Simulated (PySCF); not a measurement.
# CF3SO3CH3: NMR shifts in gas and solvents, part 1 of 2

Aim: compute the NMR shifts of CF3SO3CH3 (`COS(=O)(=O)C(F)(F)F`), and see what a dielectric continuum does where one was used.

Computed with PySCF 2.14.0, with density-fitted response routines of our own, on a single molecule, in the gas phase or a continuum. Atoms are numbered from 0 throughout.

**Experimental background.**

From G. Saielli, R. Bini, A. Bagno, Computational 19F NMR. 2. Organic compounds, RSC Adv. 2014, ESI (exp. from Berger-Braun-Kalinowski 1994 and Everett 1995): 19F shift of F6, F7, F8 against CFCl3 (phase not stated) -74.8 ppm.

The runs below are set against these values where they give the same quantity.

## 1. The starting structure

12 atoms, charge 0, multiplicity 1; geometry from: GFN2-xTB. The atoms were then displaced at random by about 0.01 Å, so the start is not that level's minimum.

Bonds of the start (Å): C0–O1 1.45, O1–S2 1.60, S2–O3 1.41, S2–O4 1.42, S2–C5 1.86, C5–F6 1.33, C5–F7 1.32, C5–F8 1.32, C0–H9 1.08, C0–H10 1.11, C0–H11 1.07.

## 2. Optimising the geometry at PBE0-D3(BJ)/def2-TZVP

Job settings and geometry (Å):

```
{"job": {"xc": "PBE0", "basis": "def2-TZVP", "d3": "d3bj", "grid": 2, "shake": 0.01, "kind": "geom"}, "charge": 0, "multiplicity": 1}
C      2.014740    -0.303290     0.207820
O      0.585500    -0.503420     0.318290
S     -0.345170     0.498090    -0.518390
O     -0.266100     0.200590    -1.898880
O     -0.124630     1.832750    -0.096430
C     -1.925750    -0.142440     0.214100
F     -1.934360     0.060440     1.524070
F     -2.003020    -1.442290    -0.017240
F     -2.964740     0.468360    -0.314280
H      2.308340    -0.456530    -0.815550
H      2.218200     0.745050     0.502950
H      2.476680    -0.985580     0.884530
```

The run is started by

```bash
$ OMP_NUM_THREADS=1 python probes_run.py task.json out
```

This one command runs all jobs of the session in turn.

The program printed:

```text
step   0  E = -1000.91852302  max force = 0.032163
step   1  E = -1000.92096810  max force = 0.013539
step   2  E = -1000.92175737  max force = 0.006087
step   3  E = -1000.92194896  max force = 0.001522
step   4  E = -1000.92197065  max force = 0.000934
step   5  E = -1000.92197698  max force = 0.000274
optimisation converged
```

Wall time 8.8 min (1 thread of AMD EPYC, shared host); peak memory 1.7 GiB.

Relaxation path:

| step | energy from step 0 (eV) | largest force component (eV/Å) |
| --- | --- | --- |
| 0 | 0.0000 | 1.6539 |
| 1 | -0.0665 | 0.6962 |
| 2 | -0.0880 | 0.3130 |
| 3 | -0.0932 | 0.0783 |
| 4 | -0.0938 | 0.0480 |
| 5 | -0.0940 | 0.0141 |

Distances of close pairs at the start and the end, largest changes first:

| bond | before (Å) | after (Å) | change (Å) |
| --- | --- | --- | --- |
| O1–S2 | 1.603 | 1.570 | -0.033 |
| C0–H11 | 1.066 | 1.086 | +0.020 |
| C0–H10 | 1.108 | 1.090 | -0.018 |
| C0–H9 | 1.076 | 1.090 | +0.015 |
| S2–O3 | 1.414 | 1.422 | +0.008 |
| C0–O1 | 1.447 | 1.441 | -0.007 |
| S2–C5 | 1.856 | 1.850 | -0.006 |
| C5–F8 | 1.316 | 1.322 | +0.006 |

The next job starts from the end point, and lists it.

| at the end point | value |
| --- | --- |
| rotational constants (GHz, main isotopes) | 2.308, 1.182, 1.106 |
| dipole moment (D) | 3.19 |

## 3. Shielding tensors: PBE0/pcSseg-2

Job settings and geometry (Å):

```
{"job": {"kind": "nmr", "xc": "PBE0", "basis": "pcSseg-2"}, "charge": 0, "multiplicity": 1}
C      1.989843    -0.352820     0.272451
O      0.558601    -0.467592     0.391185
S     -0.293608     0.507612    -0.495764
O     -0.205061     0.147947    -1.869056
O     -0.109887     1.855206    -0.078069
C     -1.927289    -0.078193     0.144315
F     -2.029041     0.163359     1.438551
F     -2.075333    -1.371687    -0.076961
F     -2.866925     0.589273    -0.503593
H      2.297537    -0.574061    -0.749820
H      2.309539     0.646554     0.566966
H      2.390448    -1.095571     0.956697
```

With the program's defaults for keys left out, this is: GIAO PBE0/pcSseg-2 NMR shielding, non-relativistic, gas phase.

The program printed:

```text
coarse grid: 12176 points
cycle   1  E = -1000.5377672960  dE =  2.404e+00  |g| = 1.494e+00  |ddm| = 2.752e+00
cycle   2  E = -999.5303750459  dE =  1.007e+00  |g| = 2.876e+00  |ddm| = 2.177e+00
cycle   3  E = -1000.8997672159  dE = -1.369e+00  |g| = 2.670e-01  |ddm| = 1.583e+00
cycle   4  E = -1000.9074269262  dE = -7.660e-03  |g| = 1.736e-01  |ddm| = 2.200e-01
cycle   5  E = -1000.9123674313  dE = -4.941e-03  |g| = 2.664e-02  |ddm| = 8.643e-02
cycle   6  E = -1000.9124913099  dE = -1.239e-04  |g| = 6.128e-03  |ddm| = 2.138e-02
cycle   7  E = -1000.9124966636  dE = -5.354e-06  |g| = 1.933e-03  |ddm| = 3.420e-03
final grid: 118720 points
cycle   8  E = -1000.9066575688  dE = -1.060e-04  |g| = 9.845e-03  |ddm| = 3.102e-02
cycle   9  E = -1000.9066435402  dE =  1.403e-05  |g| = 1.329e-02  |ddm| = 1.132e-02
cycle  10  E = -1000.9066744021  dE = -3.086e-05  |g| = 1.621e-03  |ddm| = 6.815e-03
cycle  11  E = -1000.9066748126  dE = -4.104e-07  |g| = 4.288e-04  |ddm| = 1.119e-03
cycle  12  E = -1000.9066748385  dE = -2.595e-08  |g| = 2.105e-04  |ddm| = 2.861e-04
cycle  13  E = -1000.9066748459  dE = -7.384e-09  |g| = 4.514e-05  |ddm| = 1.247e-04
cycle  14  E = -1000.9066748463  dE = -3.531e-10  |g| = 9.483e-06  |ddm| = 2.622e-05
converged SCF energy = -1000.9066748463

GIAO shielding tensors (ppm)
atom      isotropic    diamagn.    paramagn.     s11        s22        s33       span
  0 C      132.910     240.698    -107.788    101.399    110.781    186.550     85.151
  1 O      177.598     398.764    -221.166     51.536    166.242    315.016    263.480
  2 S      178.709    1050.391    -871.682     11.885    129.044    395.199    383.314
  3 O      128.714     394.829    -266.115     79.822    110.337    195.983    116.161
  4 O      129.335     395.035    -265.700     80.539    109.708    197.757    117.218
  5 C       54.920     247.700    -192.780     42.968     59.409     62.383     19.415
  6 F      258.750     466.557    -207.807    196.058    239.639    340.553    144.496
  7 F      258.564     466.621    -208.057    195.899    239.275    340.518    144.619
  8 F      264.689     462.704    -198.015    199.043    251.821    343.202    144.159
  9 H       27.558      29.119      -1.561     23.367     25.965     33.343      9.976
 10 H       27.530      29.195      -1.665     23.375     25.997     33.219      9.843
 11 H       27.804      28.487      -0.683     23.985     25.726     33.703      9.718
```

Run time: 2.7 min. Hardware: 1 thread of AMD EPYC, shared host; peak memory 1.8 GiB.

The references, computed at this level on geometries of the same kind, shield at (ppm): 1H TMS 31.52, 13C TMS 186.0, 19F CFCl3 174.3, 17O H2O 329.5, 33S CS2 513. Their shielding less the atom's gives the shift. The references are single molecules in the gas phase, so shifts against H2O, NH3, PH3, H3PO4 or CFCl3 are not on the usual liquid scales and can be off by tens of ppm. Atoms listed in one row are averaged.

| atoms | environment | σ (ppm) | δ (ppm) | measured |
| --- | --- | --- | --- | --- |
| C5 | CF3 carbon | 54.9 | 131.1 | – |
| C0 | methyl carbon bonded to O | 132.9 | 53.1 | – |
| H9, H10, H11 | hydrogen on a methyl carbon bonded to O | 27.63 | 3.89 | – |
| O3, O4 | S=O oxygen | 129.0 | 200.5 | – |
| O1 | oxygen bonded to C, S | 177.6 | 151.9 | – |
| S2 | sulfonyl sulfur | 179 | 334 | – |
| F6, F7, F8 | fluorine of an SCF3 group | 260.7 | -86.4 | -74.8 |

Measured values: G. Saielli, R. Bini, A. Bagno, Computational 19F NMR. 2. Organic compounds, RSC Adv. 2014, ESI (exp. from Berger-Braun-Kalinowski 1994 and Everett 1995), against CFCl3.

The run also stored atomic charges by several schemes (e):

| atoms | Mulliken | IAO | Hirshfeld | ESP fit |
| --- | --- | --- | --- | --- |
| C0 | 0.12 | -0.24 | -0.03 | -0.29 |
| O1 | -0.37 | -0.60 | -0.13 | -0.21 |
| S2 | 0.92 | 2.20 | 0.50 | 0.75 |
| O3, O4 | -0.43 | -0.87 | -0.28 | -0.40 |
| C5 | 0.59 | 0.63 | 0.24 | 0.35 |
| F6, F7, F8 | -0.20 | -0.26 | -0.07 | -0.11 |

Mayer bond orders: C0–O1 0.83, O1–S2 1.04, S2–O3 1.86, S2–O4 1.86, S2–C5 0.81, C5–F6 1.07, C5–F7 1.07, C5–F8 1.07.

## 4. NMR shieldings: KT3/pcSseg-2

Same as in step 3 but for these lines:

```diff
@@ -1,2 +1,2 @@
-{"job": {"kind": "nmr", "xc": "PBE0", "basis": "pcSseg-2"}, "charge": 0, "multiplicity": 1}
+{"job": {"kind": "nmr", "xc": "KT3", "basis": "pcSseg-2", "pop": false}, "charge": 0, "multiplicity": 1}
 C      1.989843    -0.352820     0.272451
```

Method: GIAO KT3/pcSseg-2 NMR shielding, non-relativistic, gas phase.

The program printed:

```text
coarse grid: 12176 points
cycle   1  E = -1011.6002210360  dE =  2.336e+00  |g| = 1.736e+00  |ddm| = 2.719e+00
cycle   2  E = -1009.0453401504  dE =  2.555e+00  |g| = 4.137e+00  |ddm| = 3.151e+00
cycle   3  E = -1012.0370040301  dE = -2.992e+00  |g| = 5.804e-01  |ddm| = 2.642e+00
cycle   4  E = -1012.0772536669  dE = -4.025e-02  |g| = 3.701e-01  |ddm| = 5.513e-01
cycle   5  E = -1012.1001477508  dE = -2.289e-02  |g| = 9.577e-02  |ddm| = 2.235e-01
cycle   6  E = -1012.1018937666  dE = -1.746e-03  |g| = 1.794e-02  |ddm| = 7.872e-02
cycle   7  E = -1012.1019389135  dE = -4.515e-05  |g| = 8.071e-03  |ddm| = 1.294e-02
cycle   8  E = -1012.1019498010  dE = -1.089e-05  |g| = 2.569e-03  |ddm| = 5.658e-03
cycle   9  E = -1012.1019504740  dE = -6.730e-07  |g| = 1.667e-03  |ddm| = 2.329e-03
final grid: 118720 points
cycle  10  E = -1012.1297360453  dE = -6.401e-04  |g| = 3.581e-02  |ddm| = 8.914e-02
cycle  11  E = -1012.1293363776  dE =  3.997e-04  |g| = 6.112e-02  |ddm| = 4.245e-02
cycle  12  E = -1012.1299103443  dE = -5.740e-04  |g| = 6.270e-03  |ddm| = 2.984e-02
cycle  13  E = -1012.1299158640  dE = -5.520e-06  |g| = 3.247e-03  |ddm| = 5.392e-03
cycle  14  E = -1012.1299177212  dE = -1.857e-06  |g| = 6.924e-04  |ddm| = 2.050e-03
cycle  15  E = -1012.1299178029  dE = -8.167e-08  |g| = 2.050e-04  |ddm| = 5.369e-04
cycle  16  E = -1012.1299178074  dE = -4.479e-09  |g| = 1.078e-04  |ddm| = 1.649e-04
cycle  17  E = -1012.1299178096  dE = -2.246e-09  |g| = 2.558e-05  |ddm| = 7.842e-05
cycle  18  E = -1012.1299178097  dE = -1.064e-10  |g| = 8.162e-06  |ddm| = 1.758e-05
converged SCF energy = -1012.1299178097

GIAO shielding tensors (ppm)
atom      isotropic    diamagn.    paramagn.     s11        s22        s33       span
  0 C      130.304     239.670    -109.366     99.328    108.172    183.412     84.085
  1 O      166.878     399.476    -232.598     46.324    154.088    300.222    253.899
  2 S      217.655    1053.907    -836.252     55.104    170.016    427.846    372.742
  3 O      121.620     396.723    -275.103     74.922    102.989    186.950    112.029
  4 O      122.218     396.898    -274.680     75.803    102.264    188.587    112.785
  5 C       53.911     249.115    -195.205     40.052     59.316     62.364     22.312
  6 F      246.655     468.234    -221.579    185.912    222.025    332.026    146.114
  7 F      246.460     468.308    -221.848    185.736    221.672    331.972    146.236
  8 F      252.114     464.260    -212.145    189.463    233.020    333.860    144.396
  9 H       27.625      29.324      -1.699     23.590     25.991     33.294      9.704
 10 H       27.598      29.409      -1.811     23.607     26.014     33.174      9.566
 11 H       27.986      28.516      -0.529     24.391     25.928     33.640      9.250
```

Wall time 3.5 min (1 thread of AMD EPYC, shared host); peak memory 1.4 GiB.

In short: δ C5 129.3, C0 52.9, O3 203.4, O1 158.4, H9 3.89 ppm (means over like atoms).

## 5. Shielding tensors: wB97X-D/pcSseg-2

Same as in step 4 but for these lines:

```diff
@@ -1,2 +1,2 @@
-{"job": {"kind": "nmr", "xc": "KT3", "basis": "pcSseg-2", "pop": false}, "charge": 0, "multiplicity": 1}
+{"job": {"kind": "nmr", "xc": "wB97X-D", "basis": "pcSseg-2", "pop": false}, "charge": 0, "multiplicity": 1}
 C      1.989843    -0.352820     0.272451
```

With the program's defaults for keys left out, this is: GIAO wB97X-D/pcSseg-2 NMR shielding, non-relativistic, gas phase.

The program printed:

```text
coarse grid: 12176 points
cycle   1  E = -1001.0123374224  dE =  2.592e+00  |g| = 1.628e+00  |ddm| = 2.731e+00
cycle   2  E = -1000.5636527210  dE =  4.487e-01  |g| = 2.407e+00  |ddm| = 1.898e+00
cycle   3  E = -1001.4669505447  dE = -9.033e-01  |g| = 1.721e-01  |ddm| = 1.156e+00
cycle   4  E = -1001.4700447160  dE = -3.094e-03  |g| = 1.095e-01  |ddm| = 1.230e-01
cycle   5  E = -1001.4719346384  dE = -1.890e-03  |g| = 1.608e-02  |ddm| = 5.099e-02
cycle   6  E = -1001.4719805679  dE = -4.593e-05  |g| = 4.452e-03  |ddm| = 1.320e-02
cycle   7  E = -1001.4719846010  dE = -4.033e-06  |g| = 1.255e-03  |ddm| = 4.022e-03
final grid: 118720 points
cycle   8  E = -1001.4639158743  dE = -2.258e-04  |g| = 1.137e-02  |ddm| = 4.243e-02
cycle   9  E = -1001.4639185891  dE = -2.715e-06  |g| = 1.092e-02  |ddm| = 8.546e-03
cycle  10  E = -1001.4639334339  dE = -1.484e-05  |g| = 1.007e-03  |ddm| = 3.661e-03
cycle  11  E = -1001.4639335888  dE = -1.549e-07  |g| = 4.434e-04  |ddm| = 7.737e-04
cycle  12  E = -1001.4639336273  dE = -3.844e-08  |g| = 1.151e-04  |ddm| = 3.384e-04
cycle  13  E = -1001.4639336294  dE = -2.165e-09  |g| = 4.844e-05  |ddm| = 8.885e-05
cycle  14  E = -1001.4639336299  dE = -4.345e-10  |g| = 1.279e-05  |ddm| = 4.152e-05
converged SCF energy = -1001.4639336299

GIAO shielding tensors (ppm)
atom      isotropic    diamagn.    paramagn.     s11        s22        s33       span
  0 C      132.687     240.569    -107.882    101.483    110.445    186.132     84.649
  1 O      179.583     398.767    -219.184     53.368    167.836    317.545    264.176
  2 S      173.739    1049.833    -876.093      6.209    123.952    391.058    384.849
  3 O      130.457     394.726    -264.269     81.346    112.646    197.378    116.032
  4 O      131.116     394.956    -263.840     82.100    112.098    199.150    117.050
  5 C       54.831     247.474    -192.644     42.931     59.301     62.260     19.329
  6 F      262.547     466.415    -203.868    199.356    244.391    343.895    144.539
  7 F      262.359     466.480    -204.121    199.187    244.002    343.887    144.700
  8 F      268.478     462.549    -194.071    202.117    256.589    346.729    144.611
  9 H       27.656      29.051      -1.396     23.466     26.079     33.421      9.955
 10 H       27.628      29.137      -1.509     23.473     26.114     33.298      9.825
 11 H       27.895      28.389      -0.494     24.068     25.819     33.798      9.730
```

Wall time 3.5 min (1 thread of AMD EPYC, shared host); peak memory 2 GiB.

In short: δ C5 131.5, C0 53.6, O3 197.5, O1 148.7, H9 3.91 ppm (means over like atoms).

(Continued in part 2 of 2.)
